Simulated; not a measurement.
# MnCuO2 (C2/m): the volume at zero pressure, part 3 of 4

Where does the pressure of MnCuO2 (C2/m) vanish?

DFT r²SCAN, scalar-relativistic, plane waves, PAW.

## 4. A new volume, run 3

Contents of input.yaml:

```yaml
crystal:
  lattice:
    - [2.8477752581, -1.4444865207, 0.0072812488]
    - [2.8477752581, 1.4444865207, 0.0072812488]
    - [-1.4333667629, 0.0, 5.652690645]
  atoms:
    - { symbol: Mn, position: [0.0, 0.0, 0.0], spin: 3.68 }
    - { symbol: Cu, position: [0.5, 0.5, 0.5], spin: 0.05 }
    - { symbol: O, position: [0.5914427821, 0.5914427821, 0.8210042927] }
    - { symbol: O, position: [0.4085572179, 0.4085572179, 0.1789957073] }
basis:
  ecutwfc: 500
  ecutrho_ratio: 4
kpoints:
  mp_grid: { grid: [14, 14, 6] }
hamiltonian:
  xc: r2scan
scf:
  occupations: { method: gaussian, width: 0.05 }
output:
  forces: true
  stress: true
  eigenvalues: true
  populations: true
magnetization:
  spin_polarized: true
relax:
  f_tol: 0.01
  max_steps: 40
  cell: { stress_tol: 0.1, fix: [volume] }
```

Started as:

```console
> dft run input.yaml --threads 4 --pin off --max-ram 10240MiB --backend cpu --events-out ev --progress --plain --runs-dir out
```

The program printed:

```text
Warning: RAYON_NUM_THREADS=4 ignored (pool sized by the plan → 4); use --threads N
Engine: dft, aarch64-unknown-linux-gnu
Pseudopotentials: kind: paw
Pseudopotential: Mn, paw, valence charge 15, recommended cutoff 500 eV (meta_gga), Mn.paw
Pseudopotential: Cu, paw, valence charge 19, recommended cutoff 500 eV (meta_gga), Cu.paw
Pseudopotential: O, paw, valence charge 6, recommended cutoff 500 eV (meta_gga), O.paw
Functional definition: r2SCAN
  parameter k0 = 0.174
  parameter k1 = 0.065
  parameter a1 = 4.9479
  exchange = r2scan_x(k0 = k0, k1 = k1, a1 = a1)
  correlation = r2scan_c
Crystal: 4 atoms, lattice volume = 46.536 Å³
Basis set: ecut = 500 eV, 1177 PW (Γ), exchange–correlation on 96×96×180 points (64 copies of the dense FFT grid, shifted against one another)
Bands: 30, of which v1, the nominal top of the filled ones, is band 23 counted from 1 (22 counted from 0)
Symmetry: 4 space group operations
Space group: C2/m (ITA 12), of the structure as read, at distance tolerance 3.6e-5 Å
Magnetic group: BNS 12.58 (UNI 65), of the structure as read, at distance tolerance 3.6e-5 Å
k-points: 324 of 1176
Non-local potential: Mn, projectors of the file, l = 0: 3, l = 1: 2, l = 2: 3, l = 3: 1
Non-local potential: Cu, projectors of the file, l = 0: 3, l = 1: 2, l = 2: 3, l = 3: 1
Non-local potential: O, projectors of the file, l = 0: 2, l = 1: 2, l = 2: 1
PAW form: soft (Blöchl's): semilocal exchange-correlation on the pseudo side does not see the compensation charge
PAW frozen core: Mn, regenerated for the run's functional (the file was generated under x = pbe(κ = 0.804, μ = 0.2195149727645171), c = pbe(β = 0.06672455060314922))
PAW frozen core: Cu, regenerated for the run's functional (the file was generated under x = pbe(κ = 0.804, μ = 0.2195149727645171), c = pbe(β = 0.06672455060314922))
PAW frozen core: O, regenerated for the run's functional (the file was generated under x = pbe(κ = 0.804, μ = 0.2195149727645171), c = pbe(β = 0.06672455060314922))
PAW one-centre angular grid: Mn, 590 points (default); XC on 160 Gauss nodes
PAW one-centre angular grid: Cu, 590 points (default); XC on 160 Gauss nodes
PAW one-centre angular grid: O, 302 points (default); XC on 160 Gauss nodes
Initial density: superposition of atomic densities (chi_scale 0.1, normalization cell, long waves kept (reshape's long-wave potential 0.20 eV rms))
Starting moments: Σ|m| = 3.73 μB on 2 of 4 sites
Initial wavefunctions: pseudopotential atomic-orbital guess
Functional: x = r2scan, c = r2scan; τ floored in thin density (d = 2e-4 eV/Å³)
SCF iter   1: F=—  HF=-11672.492725 eV  |F-HF|=—  |Δ(HF+E_count)|=         —  Δρ=8.34e-2 (↑8.34e-2 ↓3.02e-2)  dr2=2.58e0  dr2_τ=2.42e-2  dr2_m=8.33e-1  M=4.000 μB ∫|m|=4.127 μB  β_m=1.00  ethr=3.10e-3  ⟨swp⟩=5.0  Hψ=66003  notcnv=0
Mixer restart at iter 1: flushing history
preconditioner: auto → Kerker (q_TF=auto, 2.723 Å⁻¹)  [metal: Δε(μ)=0.008 eV  Ē_g=11.235 eV  σ=0.050 eV  W_gap=0.09  n_scr=16 (ndim 8)  ℏωp=29.8 eV  f_vac=0.001  D(μ)=0.24/eV (n_scr^D=0)]
spin=Collinear: Kerker preconditioning applied to the charge; magnetization (m = ρ↑ − ρ↓) channel mixes plain (no charge-response kernel on spin).
SCF iter   2: F=—  HF=-11672.647453 eV  |F-HF|=—  |Δ(HF+E_count)|=   1.55e-1  Δρ=2.86e-2 (↑2.61e-2 ↓2.86e-2)  dr2=8.85e-1  dr2_τ=1.78e-2  dr2_m=1.34e-2  M=4.000 μB ∫|m|=4.114 μB  β_m=1.00  ethr=3.10e-3  ⟨swp⟩=2.4  Hψ=42530  notcnv=0  defer=1106  κ⁻¹=1.0e0(r=1)
preconditioner: auto → none  [insulator: Δε(μ)=0.167 eV  Ē_g=11.357 eV  σ=0.050 eV  W_gap=0.98  n_scr=16 (ndim 8)  ℏωp=29.8 eV  f_vac=0.001  D(μ)=0.00/eV (n_scr^D=0)  ε∞_Penn≈7.9]
SCF iter   3: F=—  HF=-11673.038678 eV  |F-HF|=—  |Δ(HF+E_count)|=   3.91e-1  Δρ=1.56e-2 (↑1.56e-2 ↓1.35e-2)  dr2=1.72e-1  dr2_τ=3.65e-3  dr2_m=6.62e-3  M=4.000 μB ∫|m|=4.082 μB  β_m=1.00  ethr=1.92e-3  ⟨swp⟩=2.7  Hψ=32668  notcnv=0  defer=1108  κ⁻¹=3.2e-1(r=2)
SCF iter   4: F=—  HF=-11673.119396 eV  |F-HF|=—  |Δ(HF+E_count)|=         —  Δρ=1.27e-2 (↑1.27e-2 ↓1.18e-2)  dr2=1.12e-1  dr2_τ=1.90e-3  dr2_m=1.54e-3  M=4.000 μB ∫|m|=4.108 μB  β_m=1.00  ethr=3.74e-4  ⟨swp⟩=2.0  Hψ=30963  notcnv=0  defer=1124
Mixer restart at iter 4: flushing history
SCF iter   5: F=—  HF=-11673.173938 eV  |F-HF|=—  |Δ(HF+E_count)|=   5.45e-2  Δρ=7.41e-3 (↑7.41e-3 ↓6.78e-3)  dr2=4.00e-2  dr2_τ=9.05e-4  dr2_m=3.17e-4  M=4.000 μB ∫|m|=4.100 μB  β_m=1.00  ethr=2.44e-4  ⟨swp⟩=2.0  Hψ=26541  notcnv=0  defer=1124  κ⁻¹=1.0e0(r=1)
SCF iter   6: F=—  HF=-11673.190454 eV  |F-HF|=—  |Δ(HF+E_count)|=   1.65e-2  Δρ=6.39e-3 (↑6.39e-3 ↓6.22e-3)  dr2=2.77e-2  dr2_τ=5.20e-4  dr2_m=7.83e-5  M=4.000 μB ∫|m|=4.106 μB  β_m=1.00  ethr=8.69e-5  ⟨swp⟩=2.0  Hψ=30981  notcnv=0  defer=1124  κ⁻¹=4.3e-2(r=2)
SCF iter   7: F=—  HF=-11673.223716 eV  |F-HF|=—  |Δ(HF+E_count)|=   3.33e-2  Δρ=1.36e-3 (↑1.36e-3 ↓1.32e-3)  dr2=1.74e-3  dr2_τ=1.52e-5  dr2_m=1.14e-5  M=4.000 μB ∫|m|=4.103 μB  β_m=1.00  ethr=6.03e-5  ⟨swp⟩=2.0  Hψ=37144  notcnv=0  defer=1124  κ⁻¹=1.2e-3(r=3)
SCF iter   8: F=—  HF=-11673.224375 eV  |F-HF|=—  |Δ(HF+E_count)|=   6.59e-4  Δρ=5.44e-4 (↑5.42e-4 ↓5.44e-4)  dr2=3.21e-4  dr2_τ=1.86e-6  dr2_m=2.52e-6  M=4.000 μB ∫|m|=4.101 μB  β_m=1.00  ethr=3.79e-6  ⟨swp⟩=1.5  Hψ=19759  notcnv=0  defer=1124  κ⁻¹=2.0e-4(r=4)
SCF iter   9: F=—  HF=-11673.224434 eV  |F-HF|=—  |Δ(HF+E_count)|=   5.93e-5  Δρ=1.08e-4 (↑1.03e-4 ↓1.08e-4)  dr2=9.92e-6  dr2_τ=1.23e-7  dr2_m=1.82e-7  M=4.000 μB ∫|m|=4.100 μB  β_m=1.00  ethr=6.98e-7  ⟨swp⟩=1.5  Hψ=19784  notcnv=0  defer=1124  κ⁻¹=2.2e-5(r=5)
SCF iter  10: F=—  HF=-11673.224435 eV  |F-HF|=—  |Δ(HF+E_count)|=   1.26e-6  Δρ=3.08e-5 (↑3.08e-5 ↓3.03e-5)  dr2=9.17e-7  dr2_τ=2.14e-8  dr2_m=1.07e-8  M=4.000 μB ∫|m|=4.100 μB  β_m=1.00  ethr=2.16e-8  ⟨swp⟩=2.5  Hψ=32156  notcnv=0  defer=1124  κ⁻¹=7.7e-6(r=6)
SCF iter  11: F=—  HF=-11673.224436 eV  |F-HF|=—  |Δ(HF+E_count)|=   5.22e-7  Δρ=2.03e-5 (↑2.03e-5 ↓1.78e-5)  dr2=2.64e-7  dr2_τ=6.48e-9  dr2_m=1.23e-8  M=4.000 μB ∫|m|=4.100 μB  β_m=1.00  ethr=1.99e-9  ⟨swp⟩=2.4  Hψ=31078  notcnv=0  defer=1124  κ⁻¹=6.6e-7(r=7)
SCF iter  12: F=—  HF=-11673.224436 eV  |F-HF|=—  |Δ(HF+E_count)|=   4.62e-7  Δρ=7.32e-6 (↑7.32e-6 ↓6.51e-6)  dr2=3.32e-8  dr2_τ=1.16e-9  dr2_m=1.44e-9  M=4.000 μB ∫|m|=4.100 μB  β_m=1.00  ethr=5.74e-10  ⟨swp⟩=2.0  Hψ=30388  notcnv=0  defer=1124  κ⁻¹=1.0e-7(r=8)
SCF iter  13: F=—  HF=-11673.224436 eV  |F-HF|=—  |Δ(HF+E_count)|=   1.38e-7  Δρ=2.28e-6 (↑2.28e-6 ↓1.77e-6)  dr2=4.01e-9  dr2_τ=5.87e-11  dr2_m=1.52e-10  M=4.000 μB ∫|m|=4.100 μB  β_m=1.00  ethr=7.21e-11  ⟨swp⟩=2.0  Hψ=34079  notcnv=0  defer=1124  κ⁻¹=4.2e-8(r=8)
SCF iter  14: F=-11673.224436 eV  HF=-11673.224436 eV  |F-HF|=7.15e-9  |Δ(HF+E_count)|=   1.36e-8  Δρ=1.28e-6 (↑1.28e-6 ↓1.19e-6)  dr2=2.45e-9  dr2_τ=9.74e-12  dr2_m=4.66e-11  M=4.000 μB ∫|m|=4.100 μB  ethr=8.71e-12  ⟨swp⟩=6.9  Hψ=71846  notcnv=0
SCF 1 converged in 14 iterations: F = -11673.224436 eV  dr2 = 2.45e-9
relax step   1: F+E_penalty+E_count = -11673.22443649 eV  Δ(F+E_penalty+E_count) = +0.000e0 eV  max|allowed force component| = 9.987e-2 eV/Å  Δτ_max = 0.0000 Å  P = +0.224 GPa  Ω = 46.536 Å³  fix = [volume]  reactions: volume +0.224 GPa  (14 SCF iters, dr2 threshold 1.00e-7 eV, accepted)
[... 16 lines left out ...]
relax step   2: F+E_penalty+E_count = -11673.22748331 eV  Δ(F+E_penalty+E_count) = -3.047e-3 eV  max|allowed force component| = 6.576e-2 eV/Å  Δτ_max = 0.0054 Å  P = -0.400 GPa  Ω = 46.536 Å³  fix = [volume]  reactions: volume -0.400 GPa  (9 SCF iters, dr2 threshold 4.00e-7 eV, accepted)
[... 12 lines left out ...]
relax step   3: F+E_penalty+E_count = -11673.22916493 eV  Δ(F+E_penalty+E_count) = -1.682e-3 eV  max|allowed force component| = 1.749e-2 eV/Å  Δτ_max = 0.0037 Å  P = -1.103 GPa  Ω = 46.536 Å³  fix = [volume]  reactions: volume -1.103 GPa  (9 SCF iters, dr2 threshold 4.00e-7 eV, accepted)
[... 12 lines left out ...]
relax step   4: F+E_penalty+E_count = -11673.22925099 eV  Δ(F+E_penalty+E_count) = -8.606e-5 eV  max|allowed force component| = 2.932e-3 eV/Å  Δτ_max = 0.0020 Å  P = -1.176 GPa  Ω = 46.536 Å³  energy of the carried Pulay correction = -2.032e-17 eV  fix = [volume]  reactions: volume -1.176 GPa  (9 SCF iters, dr2 threshold 8.28e-8 eV, accepted)
[... 11 lines left out ...]
relax step   5: F+E_penalty+E_count = -11673.22930288 eV  Δ(F+E_penalty+E_count) = -5.189e-5 eV  max|allowed force component| = 2.900e-3 eV/Å  Δτ_max = 0.0000 Å  P = -1.176 GPa  Ω = 46.536 Å³  fix = [volume]  reactions: volume -1.176 GPa  stress off target by 2.46e-2 GPa on what of the cell is left free  SCF on the basis re-selected at this cell (its energy is not comparable with the rows above)  (7 SCF iters)
basis re-selected at this cell: Δ(F+E_penalty+E_count) = -5.189e-5 eV, ΔP = -0.000 GPa vs the last step (what re-selecting the basis moved, of the pressure what is left beyond the Pulay correction that the steps carried, after the strain that the cell walked since its last selection, with what the two solves' SCF thresholds leave and, on support functions, any second-order correction that the steps lacked; it is no measure of the basis error at this ecutwfc). This SCF's stress stands 2.46e-2 GPa from its target on what of the cell is left free (relax.cell.stress_tol is 1.00e-1 GPa) and its largest allowed force component is 2.90e-3 eV/Å (relax.f_tol is 1.00e-2 eV/Å): within both
SCF converged after 7 iterations
Stability not checked: this state was not tested for a lower state beside it, because the mixer in use, unlike msr1, does not test its closes by its own steps (another_mixer; see scf.mixing.algorithm and scf.lower_state_search)
Magnetization: 4.0000 μB (25.0000 up, 21.0000 down)
Absolute magnetization: 4.1148 μB (∫|ρ↑−ρ↓|, with the PAW one-centre terms)
Spin contamination: 0.0607 ħ² per cell (⟨S²⟩ above its minimum at these occupations)
Per-site moments (μB) at R_I (Å): [(3.3314447968021215, 0.7987617523695403), (-0.013164669565245896, 0.7532729460334089), (0.04991731008874155, 0.7532729460334096), (0.049917310088741694, 0.7532729460334089)]
Free energy (F): -11673.229303 eV
Harris-Foulkes:  -11673.229303 eV  (|F-HF|=2.29e-10)
Internal energy: -11673.229303 eV  (E = F + TS)
E sigma→0 (E₀):  -11673.229303 eV
Fermi energy:    11.001164 eV
--- Per-component energies (eV) ---
  E_band       = -815.987483
  E_kinetic    = 948.660277
  E_local      = -7687.105097  (includes V_loc(G=0)·N_el)
  E_nonlocal   = 742.959796
  E_hartree    = 3262.057548
  E_xc         = -336.760537
  E_vxc        = -491.597894  (∫ρ·V_xc dr)
  E_paw        = -3313.022968  (= ΣΔE_a)
  E_vpaw       = -885.862091  (= ΣTr[D̂ρ^β])
  E_aug_tail   = 0.002126  (compensation charges beyond the density's cutoff)
  E_vtau       = 32.840235  (kinetic-family band-sum trace: ∫τ·v_τ [+ j·A + Jᵃ·Aᵃ] dr)
  E_ewald      = -5289.372415
  E_core_change = -0.648033  (= ΣΔE_core)
  E_smearing   = -0.000000  (= −TS)
  E_closure    = -0.000000  (closes the sum)
  Σ components = -11673.229303   (vs F -11673.229303, Δ=0.00e0)
--- Forces (eV/Å), atoms counted from 1 ---
  atom   1  Mn    -0.00000000     0.00000000     0.00000000
  atom   2  Cu     0.00000000    -0.00000000     0.00000000
  atom   3  O      0.00290040    -0.00000000     0.00125517
  atom   4  O     -0.00290040     0.00000000    -0.00125517
  max |Σ_I F_I| component: 6.48e-28 eV/Å
--- Stress (GPa, compression-positive) ---
       -1.187067       0.000000       0.005485
        0.000000      -1.151759       0.000000
        0.005478       0.000000      -1.190329
  P = ⅓ Tr σ = -1.1764 GPa (-11.764 kbar)
--- Band table (eV; the first three rows and the last of 648) ---
  k-point 0 ↑: bands = ["-105.1058", "-74.9446", "-61.1045", "-60.8800", "-60.8510", "-42.4224", "-42.3643", "-42.3589", "-10.6428", "-9.2861", "2.1209", "4.0987", "4.2259", "6.4647", "6.8480", "6.9775", "7.3086", "7.4959", "7.5061", "8.0050", "8.3840", "8.4041", "8.6825", "8.7133", "10.8413", "12.5110", "12.8923", "17.0112", "18.8067", "23.6122"]
[... 3 lines left out ...]
--- Relaxed structure (4 steps of the walk, 4 accepted, 1 SCFs on fresh bases) ---
  F+E_penalty+E_count = -11673.22930288 eV   max|allowed force component| = 2.900e-3 eV/Å   (the final SCF, on the basis selected at the relaxed cell)
  cell:  # Å, volume = 46.5357 Å³
    - [2.820238922165759, -1.4482391248531103, 0.0025152400416591364]
    - [2.820238922165759, 1.4482391248531103, 0.0025152400416591364]
    - [-1.4290767039714487, 0.0, 5.6955091111687475]
  atoms:
    - { symbol: Mn, position: [8.305841937556054e-21, 8.305841937556054e-21, -4.816468797828446e-21] }
    - { symbol: Cu, position: [0.4999999999999999, 0.4999999999999999, 0.49999999999999994] }
    - { symbol: O, position: [0.5925157235985348, 0.5925157235985348, 0.820344978559138] }
    - { symbol: O, position: [0.4074842764014651, 0.4074842764014651, 0.17965502144086204] }
--- Löwdin populations: 4 sites ---
  site symbol       q [e]    m [muB]
     0     Mn     13.5833     3.8032
     1     Cu     18.3918     0.0116
     2      O      6.9194     0.0794
     3      O      6.9194     0.0794
  spilling = 0.004045 (of n_electrons = 46.000000)
```

It took 3 min on 4 threads of Arm Neoverse V1, shared host; peak memory 1.2 GiB.

Relaxation path:

```csv
step,energy from step 1 (meV/atom),largest force component (eV/Å),pressure (GPa),volume (Å³/atom)
1,0.0,0.100,0.22,11.634
2,-0.8,0.066,-0.40,11.634
3,-1.2,0.017,-1.10,11.634
4,-1.2,0.003,-1.18,11.634
5,-1.2,0.003,-1.18,11.634
```

Step 1 is the start. Step 5 repeats the geometry before it on a plane-wave basis chosen anew for the final cell, which leaves the energy as it was.

Result: volume 11.634 Å³/atom, pressure -1.18 GPa, mesh gap 0.33 eV, moments in the atoms' spheres Mn 3.33 μB.

(Continued in part 4 of 4.)
